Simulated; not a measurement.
# SiC: biaxial against axial strain, part 2 of 2

This session takes SiC and sets out to strain the cell in the xy plane and along z independently.

DFT PBE, scalar-relativistic, plane waves, PAW. The steps go on from the part before.

**16. Point p = -0.040, q = 0.080**

The COD entry's cell or inner coordinates are ideal or old and differ from later refinements, so a difference from it is no clean test against experiment.

Contents of input.yaml:

```yaml
crystal:
  lattice:
    - [0.0, 2.08704, 2.34792]
    - [2.08704, 0.0, 2.34792]
    - [2.08704, 2.08704, 0.0]
  atoms:
    - { symbol: Si, position: [0.0, 0.0, 0.0] }
    - { symbol: C, position: [0.75, 0.75, 0.75] }
basis:
  ecutwfc: 420
kpoints:
  mp_grid: { grid: [12, 12, 12] }
hamiltonian:
  xc: pbe
scf:
  occupations: { method: gaussian, width: 0.05 }
output:
  forces: true
  stress: true
  eigenvalues: true
```

The run is started by

```sh
dft run input.yaml --threads 1 --pin off --max-ram 2560MiB --backend cpu --events-out ev --progress --plain --runs-dir out
```

The program printed, shortened:

```text
Warning: RAYON_NUM_THREADS=1 ignored (pool sized by the plan → 1); use --threads N
[...]
Pseudopotentials: kind: paw
Pseudopotential: Si, paw, valence charge 4, recommended cutoff 420 eV (normal), Si.paw
Pseudopotential: C, paw, valence charge 4, recommended cutoff 420 eV (normal), C.paw
Functional definition: PBE
[...]
Crystal: 2 atoms, lattice volume = 20.454 Å³
[...]
--- Forces (eV/Å), atoms counted from 1 ---
  atom   1  Si    -0.00000000    -0.00000000     0.00000000
  atom   2  C      0.00000000    -0.00000000     0.00000000
[...]
--- Stress (GPa, compression-positive) ---
       17.809346       0.000000      -0.000000
        0.000000      17.809346       0.000000
        0.000000       0.000000     -20.488767
  P = ⅓ Tr σ = 5.0433 GPa (50.433 kbar)
--- Band table (eV; the first three rows and the last of 163) ---
  k-point 0: bands = ["-5.8478", "9.0323", "10.0080", "10.0080", "15.8305", "17.0096", "17.0096", "17.2129"]
[...]
```

It took 4.1 s on 1 thread of Arm Neoverse V1, shared host; peak memory 0.3 GiB.

**17. p = 0.000, q = -0.040**

Changes to input.yaml since step 16:

```diff
@@ -2,5 +2,5 @@
   lattice:
-    - [0.0, 2.08704, 2.34792]
-    - [2.08704, 0.0, 2.34792]
-    - [2.08704, 2.08704, 0.0]
+    - [0.0, 2.174, 2.08704]
+    - [2.174, 0.0, 2.08704]
+    - [2.174, 2.174, 0.0]
   atoms:
@@ -20 +20,5 @@
   eigenvalues: true
+  write_density: true
+  write_potential: true
+  elf: true
+  volumetric_format: npy
```

The run is started by

```sh
dft run input.yaml --threads 1 --pin off --max-ram 2560MiB --backend cpu --events-out ev --progress --plain --runs-dir out
```

The program printed, shortened:

```text
Warning: RAYON_NUM_THREADS=1 ignored (pool sized by the plan → 1); use --threads N
[...]
[... 4 set-up lines as earlier in the session ...]
[...]
Crystal: 2 atoms, lattice volume = 19.728 Å³
[...]
--- Forces (eV/Å), atoms counted from 1 ---
  atom   1  Si    -0.00000000     0.00000000     0.00000000
  atom   2  C      0.00000000    -0.00000000     0.00000000
[...]
--- Stress (GPa, compression-positive) ---
       11.715752      -0.000000       0.000000
       -0.000000      11.715752       0.000000
       -0.000000       0.000000      21.264105
  P = ⅓ Tr σ = 14.8985 GPa (148.985 kbar)
--- Band table (eV; the first three rows and the last of 163) ---
  k-point 0: bands = ["-5.6906", "10.0109", "10.0109", "10.2739", "16.8581", "17.6782", "17.7848", "17.7848"]
[...]
```

It took 4.9 s on 1 thread of Arm Neoverse V1, shared host; peak memory 0.31 GiB.

The maps below are laid out on this run's own conventional cell (a, b, c = 3.075, 3.075, 4.174 Å).

Density in a lattice plane of the grid's cell (edges 3.07 and 4.17 Å, at 0.000 of the third edge), which holds Si and C.

Ten even steps from '0' (0.06 e/Å³) to '9' (1.84 e/Å³):
```
000111111111111100
001111000000011110
111110000000001111
111100000000000111
111000000000000011
000000000000000000
000000000000000000
000000000000000000
000000000100000000
000000111111100000
000001123332110000
000012345654321000
000123468886432100
001124689998642110
111235799999753211
112346799999764321
112345688888654321
012334556665543321
001233333333333210
000122221112222100
```
Columns run along the first of these edges and rows up along the second, over one cell in 18 and 20 even steps from the bottom left corner. Atoms in the plane (fractional): Si at (0.00, 0.00), C at (0.50, 0.25).

ELF in the same plane.

Values, 12 rows by 8 columns:
```
0.16 0.12 0.29 0.35 0.30 0.35 0.29 0.12
0.30 0.29 0.24 0.13 0.08 0.13 0.24 0.29
0.33 0.29 0.16 0.06 0.04 0.06 0.16 0.29
0.15 0.12 0.07 0.07 0.08 0.07 0.07 0.12
0.04 0.04 0.07 0.19 0.30 0.19 0.07 0.04
0.02 0.04 0.21 0.55 0.67 0.55 0.21 0.04
0.04 0.14 0.48 0.71 0.77 0.71 0.48 0.14
0.15 0.38 0.66 0.59 0.36 0.59 0.66 0.38
0.34 0.67 0.82 0.49 0.01 0.49 0.82 0.67
0.30 0.78 0.92 0.77 0.36 0.77 0.92 0.78
0.17 0.56 0.91 0.87 0.77 0.87 0.91 0.56
0.50 0.18 0.67 0.75 0.67 0.75 0.67 0.18
```
Columns run along the first of these edges and rows up along the second, over one cell in 8 and 12 even steps from the bottom left corner. Atoms in the plane (fractional): Si at (0.00, 0.00), C at (0.50, 0.25).

Both are smooth fields of the valence electrons: close to the nuclei they are not physical.

Maxima of ELF outside the ion cores: 0.93 on the C–Si line, 0.9 Å from C.

**18. At p = 0.000, q = 0.040**

Changes to input.yaml since step 17:

```diff
@@ -2,4 +2,4 @@
   lattice:
-    - [0.0, 2.174, 2.08704]
-    - [2.174, 0.0, 2.08704]
+    - [0.0, 2.174, 2.26096]
+    - [2.174, 0.0, 2.26096]
     - [2.174, 2.174, 0.0]
@@ -20,5 +20 @@
   eigenvalues: true
-  write_density: true
-  write_potential: true
-  elf: true
-  volumetric_format: npy
```

The run is started by

```sh
dft run input.yaml --threads 1 --pin off --max-ram 2560MiB --backend cpu --events-out ev --progress --plain --runs-dir out
```

The program printed, shortened:

```text
[...]
SCF converged after 6 iterations
Free energy (F): -887.137697 eV
[...]
E sigma→0 (E₀):  -887.137697 eV
Fermi energy:    9.769464 eV
[...]
--- Forces (eV/Å), atoms counted from 1 ---
  atom   1  Si    -0.00000000    -0.00000000    -0.00000000
  atom   2  C      0.00000000    -0.00000000     0.00000000
[...]
--- Stress (GPa, compression-positive) ---
       -0.068038       0.000000      -0.000000
        0.000000      -0.068038       0.000000
        0.000000       0.000000     -10.875525
  P = ⅓ Tr σ = -3.6705 GPa (-36.705 kbar)
--- Band table (eV; the first three rows and the last of 163) ---
  k-point 0: bands = ["-6.0724", "8.8961", "9.1772", "9.1772", "14.9043", "16.1409", "16.1409", "16.2399"]
[...]
```

It took 3.4 s on 1 thread of Arm Neoverse V1, shared host; peak memory 0.31 GiB.

**19. At p = 0.040, q = -0.080**

Changes to input.yaml since step 18:

```diff
@@ -2,5 +2,5 @@
   lattice:
-    - [0.0, 2.174, 2.26096]
-    - [2.174, 0.0, 2.26096]
-    - [2.174, 2.174, 0.0]
+    - [0.0, 2.26096, 2.00008]
+    - [2.26096, 0.0, 2.00008]
+    - [2.26096, 2.26096, 0.0]
   atoms:
```

The run is started by

```sh
dft run input.yaml --threads 1 --pin off --max-ram 2560MiB --backend cpu --events-out ev --progress --plain --runs-dir out
```

The program printed, shortened:

```text
[...]
SCF converged after 6 iterations
Free energy (F): -887.012411 eV
[...]
E sigma→0 (E₀):  -887.012410 eV
Entropy (-TS):   -0.000000 eV (-0.000 meV/atom)
Fermi energy:    10.266712 eV
[...]
--- Forces (eV/Å), atoms counted from 1 ---
  atom   1  Si    -0.00000000     0.00000000    -0.00000000
  atom   2  C      0.00000000    -0.00000000    -0.00000000
[...]
--- Stress (GPa, compression-positive) ---
       -3.334694      -0.000000       0.000000
        0.000000      -3.334694       0.000000
        0.000000       0.000000      20.791656
  P = ⅓ Tr σ = 4.7074 GPa (47.074 kbar)
--- Band table (eV; the first three rows and the last of 163) ---
  k-point 0: bands = ["-5.8454", "9.4600", "9.4600", "10.1532", "15.9432", "16.8699", "17.2316", "17.2316"]
[...]
```

It took 3.5 s on 1 thread of Arm Neoverse V1, shared host; peak memory 0.31 GiB.

**20. p = 0.040, q = 0.000**

Changes to input.yaml since step 19:

```diff
@@ -2,4 +2,4 @@
   lattice:
-    - [0.0, 2.26096, 2.00008]
-    - [2.26096, 0.0, 2.00008]
+    - [0.0, 2.26096, 2.174]
+    - [2.26096, 0.0, 2.174]
     - [2.26096, 2.26096, 0.0]
```

The run is started by

```sh
dft run input.yaml --threads 1 --pin off --max-ram 2560MiB --backend cpu --events-out ev --progress --plain --runs-dir out
```

The program printed, shortened:

```text
[...]
SCF converged after 6 iterations
Free energy (F): -887.100120 eV
[...]
E sigma→0 (E₀):  -887.100120 eV
Fermi energy:    9.291790 eV
[...]
--- Forces (eV/Å), atoms counted from 1 ---
  atom   1  Si    -0.00000000    -0.00000000     0.00000000
  atom   2  C      0.00000000    -0.00000000     0.00000000
[...]
--- Stress (GPa, compression-positive) ---
      -13.907703      -0.000000       0.000000
        0.000000     -13.907703       0.000000
        0.000000       0.000000      -4.739701
  P = ⅓ Tr σ = -10.8517 GPa (-108.517 kbar)
--- Band table (eV; the first three rows and the last of 163) ---
  k-point 0: bands = ["-6.2486", "8.5257", "8.5257", "8.7714", "13.9786", "15.3620", "15.4804", "15.4804"]
[...]
```

Wall time 3.5 s (1 thread of Arm Neoverse V1, shared host); peak memory 0.31 GiB.

**21. At p = 0.040, q = 0.080**

Changes to input.yaml since step 20:

```diff
@@ -2,4 +2,4 @@
   lattice:
-    - [0.0, 2.26096, 2.174]
-    - [2.26096, 0.0, 2.174]
+    - [0.0, 2.26096, 2.34792]
+    - [2.26096, 0.0, 2.34792]
     - [2.26096, 2.26096, 0.0]
```

The run is started by

```sh
dft run input.yaml --threads 1 --pin off --max-ram 2560MiB --backend cpu --events-out ev --progress --plain --runs-dir out
```

The program printed, shortened:

```text
[...]
SCF converged after 6 iterations
Free energy (F): -886.914407 eV
[...]
E sigma→0 (E₀):  -886.914407 eV
Fermi energy:    8.446155 eV
[...]
--- Forces (eV/Å), atoms counted from 1 ---
  atom   1  Si    -0.00000000     0.00000000     0.00000000
  atom   2  C      0.00000000    -0.00000000    -0.00000000
[...]
--- Stress (GPa, compression-positive) ---
      -18.525122       0.000000       0.000000
        0.000000     -18.525122       0.000000
        0.000000       0.000000     -28.304583
  P = ⅓ Tr σ = -21.7849 GPa (-217.849 kbar)
--- Band table (eV; the first three rows and the last of 163) ---
  k-point 0: bands = ["-6.5754", "7.5380", "7.7987", "7.7987", "12.2034", "14.0310", "14.0310", "14.1427"]
[...]
```

It took 3.6 s on 1 thread of Arm Neoverse V1, shared host; peak memory 0.32 GiB.

**22. p = 0.080, q = -0.040**

Changes to input.yaml since step 21:

```diff
@@ -2,5 +2,5 @@
   lattice:
-    - [0.0, 2.26096, 2.34792]
-    - [2.26096, 0.0, 2.34792]
-    - [2.26096, 2.26096, 0.0]
+    - [0.0, 2.34792, 2.08704]
+    - [2.34792, 0.0, 2.08704]
+    - [2.34792, 2.34792, 0.0]
   atoms:
```

The run is started by

```sh
dft run input.yaml --threads 1 --pin off --max-ram 2560MiB --backend cpu --events-out ev --progress --plain --runs-dir out
```

The program printed, shortened:

```text
[...]
SCF converged after 6 iterations
Free energy (F): -886.907855 eV
[...]
E sigma→0 (E₀):  -886.907855 eV
Fermi energy:    8.894178 eV
[...]
--- Forces (eV/Å), atoms counted from 1 ---
  atom   1  Si     0.00000000    -0.00000000     0.00000000
  atom   2  C     -0.00000000    -0.00000000    -0.00000000
[...]
--- Stress (GPa, compression-positive) ---
      -24.757814       0.000000       0.000000
        0.000000     -24.757814      -0.000000
        0.000000      -0.000000      -1.199897
  P = ⅓ Tr σ = -16.9052 GPa (-169.052 kbar)
--- Band table (eV; the first three rows and the last of 163) ---
  k-point 0: bands = ["-6.3792", "8.0211", "8.0211", "8.6746", "13.1180", "14.6200", "15.0103", "15.0103"]
[...]
```

It took 3.8 s on 1 thread of Arm Neoverse V1, shared host; peak memory 0.31 GiB.

**23. p = 0.080, q = 0.040**

Changes to input.yaml since step 22:

```diff
@@ -2,4 +2,4 @@
   lattice:
-    - [0.0, 2.34792, 2.08704]
-    - [2.34792, 0.0, 2.08704]
+    - [0.0, 2.34792, 2.26096]
+    - [2.34792, 0.0, 2.26096]
     - [2.34792, 2.34792, 0.0]
```

The run is started by

```sh
dft run input.yaml --threads 1 --pin off --max-ram 2560MiB --backend cpu --events-out ev --progress --plain --runs-dir out
```

The program printed, shortened:

```text
Warning: RAYON_NUM_THREADS=1 ignored (pool sized by the plan → 1); use --threads N
[...]
[... 4 set-up lines as earlier in the session ...]
[...]
Crystal: 2 atoms, lattice volume = 24.928 Å³
[...]
--- Forces (eV/Å), atoms counted from 1 ---
  atom   1  Si    -0.00000000     0.00000000     0.00000000
  atom   2  C      0.00000000     0.00000000     0.00000000
[...]
--- Stress (GPa, compression-positive) ---
      -28.647148       0.000000       0.000000
       -0.000000     -28.647148       0.000000
       -0.000000       0.000000     -20.228950
  P = ⅓ Tr σ = -25.8411 GPa (-258.411 kbar)
--- Band table (eV; the first three rows and the last of 163) ---
  k-point 0: bands = ["-6.7271", "7.2143", "7.2143", "7.4438", "11.3610", "13.3432", "13.4698", "13.4698"]
[...]
```

It took 4.2 s on 1 thread of Arm Neoverse V1, shared host; peak memory 0.32 GiB.

**24. Point p = -0.040, q = -0.040**

Changes to input.yaml since step 23:

```diff
@@ -2,5 +2,5 @@
   lattice:
-    - [0.0, 2.34792, 2.26096]
-    - [2.34792, 0.0, 2.26096]
-    - [2.34792, 2.34792, 0.0]
+    - [0.0, 2.08704, 2.08704]
+    - [2.08704, 0.0, 2.08704]
+    - [2.08704, 2.08704, 0.0]
   atoms:
```

The run is started by

```sh
dft run input.yaml --threads 1 --pin off --max-ram 2560MiB --backend cpu --events-out ev --progress --plain --runs-dir out
```

The program printed, shortened:

```text
[...]
SCF converged after 6 iterations
Free energy (F): -886.842392 eV
[...]
E sigma→0 (E₀):  -886.842392 eV
Fermi energy:    11.801861 eV
[...]
--- Forces (eV/Å), atoms counted from 1 ---
  atom   1  Si    -0.00000000     0.00000000     0.00000000
  atom   2  C      0.00000000    -0.00000000     0.00000000
[...]
--- Stress (GPa, compression-positive) ---
       40.553114      -0.000000      -0.000000
       -0.000000      40.553114       0.000000
       -0.000000       0.000000      40.553114
  P = ⅓ Tr σ = 40.5531 GPa (405.531 kbar)
--- Band table (eV; the first three rows and the last of 72) ---
  k-point 0: bands = ["-5.2703", "11.1873", "11.1873", "11.1873", "18.9275", "19.4556", "19.4556", "19.4556"]
[...]
```

Run time: 2 s. Hardware: 1 thread of Arm Neoverse V1, shared host; peak memory 0.26 GiB.

**25. p = -0.040, q = 0.040**

Changes to input.yaml since step 24:

```diff
@@ -2,4 +2,4 @@
   lattice:
-    - [0.0, 2.08704, 2.08704]
-    - [2.08704, 0.0, 2.08704]
+    - [0.0, 2.08704, 2.26096]
+    - [2.08704, 0.0, 2.26096]
     - [2.08704, 2.08704, 0.0]
```

The run is started by

```sh
dft run input.yaml --threads 1 --pin off --max-ram 2560MiB --backend cpu --events-out ev --progress --plain --runs-dir out
```

The program printed, shortened:

```text
[...]
SCF converged after 6 iterations
Free energy (F): -887.024204 eV
[...]
E sigma→0 (E₀):  -887.024204 eV
Fermi energy:    10.797618 eV
[...]
--- Forces (eV/Å), atoms counted from 1 ---
  atom   1  Si    -0.00000000     0.00000000     0.00000000
  atom   2  C      0.00000000     0.00000000     0.00000000
[...]
--- Stress (GPa, compression-positive) ---
       23.149950       0.000000       0.000000
        0.000000      23.149950       0.000000
       -0.000000       0.000000      -1.388527
  P = ⅓ Tr σ = 14.9705 GPa (149.705 kbar)
--- Band table (eV; the first three rows and the last of 163) ---
  k-point 0: bands = ["-5.6754", "9.7196", "10.3498", "10.3498", "16.8536", "17.7525", "17.7525", "17.9034"]
[...]
```

Run time: 3.7 s. Hardware: 1 thread of Arm Neoverse V1, shared host; peak memory 0.3 GiB.

**26. p = 0.040, q = -0.040**

Changes to input.yaml since step 25:

```diff
@@ -2,5 +2,5 @@
   lattice:
-    - [0.0, 2.08704, 2.26096]
-    - [2.08704, 0.0, 2.26096]
-    - [2.08704, 2.08704, 0.0]
+    - [0.0, 2.26096, 2.08704]
+    - [2.26096, 0.0, 2.08704]
+    - [2.26096, 2.26096, 0.0]
   atoms:
```

The run is started by

```sh
dft run input.yaml --threads 1 --pin off --max-ram 2560MiB --backend cpu --events-out ev --progress --plain --runs-dir out
```

The program printed, shortened:

```text
[...]
SCF converged after 6 iterations
Free energy (F): -887.091703 eV
[...]
E sigma→0 (E₀):  -887.091703 eV
Fermi energy:    9.755310 eV
[...]
--- Forces (eV/Å), atoms counted from 1 ---
  atom   1  Si    -0.00000000    -0.00000000    -0.00000000
  atom   2  C      0.00000000    -0.00000000    -0.00000000
[...]
--- Stress (GPa, compression-positive) ---
       -9.489044       0.000000       0.000000
        0.000000      -9.489044       0.000000
       -0.000000       0.000000       7.841468
  P = ⅓ Tr σ = -3.7122 GPa (-37.122 kbar)
--- Band table (eV; the first three rows and the last of 163) ---
  k-point 0: bands = ["-6.0576", "8.9628", "8.9628", "9.4395", "14.9287", "16.0723", "16.3128", "16.3128"]
[...]
```

Run time: 3.6 s. Hardware: 1 thread of Arm Neoverse V1, shared host; peak memory 0.31 GiB.

**27. At p = 0.040, q = 0.040**

Changes to input.yaml since step 26:

```diff
@@ -2,4 +2,4 @@
   lattice:
-    - [0.0, 2.26096, 2.08704]
-    - [2.26096, 0.0, 2.08704]
+    - [0.0, 2.26096, 2.26096]
+    - [2.26096, 0.0, 2.26096]
     - [2.26096, 2.26096, 0.0]
@@ -20 +20,5 @@
   eigenvalues: true
+  write_density: true
+  write_potential: true
+  elf: true
+  volumetric_format: npy
```

The run is started by

```sh
dft run input.yaml --threads 1 --pin off --max-ram 2560MiB --backend cpu --events-out ev --progress --plain --runs-dir out
```

The program printed, shortened:

```text
[...]
SCF converged after 6 iterations
Free energy (F): -887.040003 eV
[...]
E sigma→0 (E₀):  -887.040003 eV
Fermi energy:    8.865353 eV
[...]
--- Forces (eV/Å), atoms counted from 1 ---
  atom   1  Si    -0.00000000     0.00000000     0.00000000
  atom   2  C      0.00000000    -0.00000000     0.00000000
[...]
--- Stress (GPa, compression-positive) ---
      -16.840164      -0.000000      -0.000000
        0.000000     -16.840164       0.000000
       -0.000000       0.000000     -16.840164
  P = ⅓ Tr σ = -16.8402 GPa (-168.402 kbar)
--- Band table (eV; the first three rows and the last of 72) ---
  k-point 0: bands = ["-6.4206", "8.1394", "8.1394", "8.1394", "13.0755", "14.7230", "14.7230", "14.7230"]
[...]
```

Run time: 2.7 s. Hardware: 1 thread of Arm Neoverse V1, shared host; peak memory 0.28 GiB.

Axes a, b and c in the maps are those of this run's conventional cell (a, b, c = 4.522, 4.522, 4.522 Å).

Density in a lattice plane of the grid's cell (edges 4.52 and 4.52 Å, at 0.000 of the third edge), which holds Si.

Ten even steps from '0' (0.04 e/Å³) to '9' (0.40 e/Å³):
```
125787532100000123578752
458998642110001124689985
789998653221112235689998
778887765433333456778887
555667776655555667776655
333456778887778887765433
112235689998789998653221
001124689985458998642110
000123578752125787532100
000113578631013687531100
000123578752125787532100
001124689985458998642110
112235689998789998653221
333456778887778887765433
555667776655555667776655
778887765433333456778887
789998653221112235689998
458998642110001124689985
125787532100000123578752
013687531100000113578631
```
Columns run along the first of these edges and rows up along the second, over one cell in 24 and 20 even steps from the bottom left corner. Atoms in the plane (fractional): Si at (0.00, 0.00), Si at (0.50, 0.50).

ELF in the same plane.

Ten even steps from ' ' (0.01) to '@' (0.72):
```
------==****++--..              ..--++****++----
::--++##%%%%**==::..          ..::==**%%%%##++--
==++##@@@@@@##**==--..........--==**##@@@@@@##++
++**%%@@@@@@%%##**++--::::::--++**##%%@@@@@@%%**
==++**##%%%%%%%%%%##**++==++**##%%%%%%%%%%##**++
::::--++**##%%@@@@@@%%**++**%%@@@@@@%%##**++--::
....::--==**##@@@@@@##++==++##@@@@@@##**==--....
      ..::==**%%%%##++--::--++##%%%%**==::..    
        ..--++****++----------==****++--..      
        ..::==++++--::==##==::--++++==::..      
        ..--++****++----------==****++--..      
      ..::==**%%%%##++--::--++##%%%%**==::..    
......--==**##@@@@@@##++==++##@@@@@@##**==--....
::::--++**##%%@@@@@@%%**++**%%@@@@@@%%##**++--::
==++**##%%%%%%%%%%##**++==++**##%%%%%%%%%%##**++
++**%%@@@@@@%%##**++--::::::--++**##%%@@@@@@%%**
==++##@@@@@@##**==--........::--==**##@@@@@@##++
::--++##%%%%**==::..          ..::==**%%%%##++--
------==****++--..              ..--++****++----
##==::--++++==::..              ..::==++++--::==
```
Columns run along the first of these edges and rows up along the second, over one cell in 24 and 20 even steps from the bottom left corner. Atoms in the plane (fractional): Si at (0.00, 0.00), Si at (0.50, 0.50).

Both are smooth fields of the valence electrons: close to the nuclei they are not physical.

Outside the cores ELF peaks at 0.93 on the C–Si line, 0.9 Å from C.

**28. Results of the scan**

Energy above the undisturbed cell in meV/atom; points alike by symmetry are filled in, and a dash was not computed:

| p \ q | -0.080 | -0.040 | 0.000 | 0.040 | 0.080 |
| --- | --- | --- | --- | --- | --- |
| -0.080 | 606.8 | 428.1 | 312.1 | 255.6 | 254.7 |
| -0.040 | 277.7 | 155.6 | 85.3 | 64.7 | 90.8 |
| 0.000 | 109.5 | 33.4 | 0.0 | 7.9 | 55.0 |
| 0.040 | 70.5 | 30.9 | 26.7 | 56.8 | 119.6 |
| 0.080 | 134.1 | 122.8 | 141.0 | 187.7 | 261.6 |

Pressure in GPa:

```csv
p \ q,-0.080,-0.040,0.000,0.040,0.080
-0.080,97.1,75.4,56.8,40.9,27.3
-0.040,56.7,40.6,26.7,15.0,5.0
0.000,26.7,14.9,4.8,-3.7,-10.8
0.040,4.7,-3.7,-10.9,-16.8,-21.8
0.080,-11.1,-16.9,-21.8,-25.8,-29.1
```

Gap on the mesh in eV:

```
 p \ q  -0.080  -0.040  0.000  0.040  0.080
-0.080    1.08    0.86   0.65   0.46   0.27
-0.040    0.71    1.23   1.05   0.86   0.68
 0.000    0.43    0.89   1.35   1.18   1.03
 0.040    0.23    0.63   1.04   1.45   1.29
 0.080    0.09    0.44   0.80   1.16   1.53
```

**29. What came out**

The summary covers parts 1 to 2.

| quantity | value |
| --- | --- |
| highest point | 606.8 meV/atom at (p, q) = (-0.080, -0.080) |
| lowest point away from the origin | 7.9 meV/atom at (0.000, 0.040) |

No computed point lies below the origin. At |p| = |q| = 0.080, points where p and q have the same sign cost 434.2 meV/atom on average, those of opposite sign 194.4: stretching in the plane is cheaper with a contraction along z. The gap on the mesh runs from 0.09 to 1.53 eV over the map.
